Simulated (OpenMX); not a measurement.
## Si under changes of volume

One of the cells (20.568 Å³/atom); the others are scaled copies at fixed shape and fractional positions:

```
CELL_PARAMETERS angstrom
0.00000 2.73988 2.73988
2.73988 0.00000 2.73988
2.73988 2.73988 0.00000
ATOMIC_POSITIONS crystal
Si 0.50000 0.50000 0.50000
Si 0.75000 0.75000 0.75000
```

```yaml
Program: OpenMX 3.8.5
Functional: PBE
Potentials_or_basis: OpenMX 2013 PBE set, Si7.0-s2p2d1, fixed grid of 30 × 30 × 30 points
k_mesh: 9 × 9 × 9
Occupations: fermi-dirac, width 0.05 eV
Spin: no spin polarisation
```

```tsv
volume (Å³/atom)	energy over the lowest point (meV/atom)	gap on the mesh (eV)
18.955	38.97	0.58
19.358	20.73	0.62
19.761	?	?
20.568	0.00	0.73
20.971	2.66	0.76
21.375	9.32	0.80
```

Q: What does the run at 19.761 Å³/atom give?

A: Energy over the lowest point 8.53 meV/atom; gap on the mesh 0.66 eV.

Worked out: A Birch-Murnaghan fit of order 3 (a polynomial in V^(-2/3)) to the other rows has its minimum at 20.52 Å³/atom with B0 = V·E''(V) = 91 GPa and B' = 4.2. It gives 8.54 meV/atom at 19.761 Å³/atom, against the run's 8.53. A straight line through the other rows of the gap, of slope 1.81 eV per unit of ln V, gives 0.66 eV, against the run's 0.66.

Energies are extrapolated to zero smearing.

Caveats: an odd mesh through Γ misses points on the zone boundary, where band edges often lie; the basis of atomic orbitals isn't converged, which shifts pressures, moduli and gaps.

Cost: 6 timed runs behind this (PBE single point; inputs of 2 atoms) took 25 to 27 s of wall time each (median 25 s), on one thread of Arm Neoverse V2. Launch command: `openmx Si.dat -nt 1 > Si.std`. The hosts were shared with other jobs, which can slow a run.
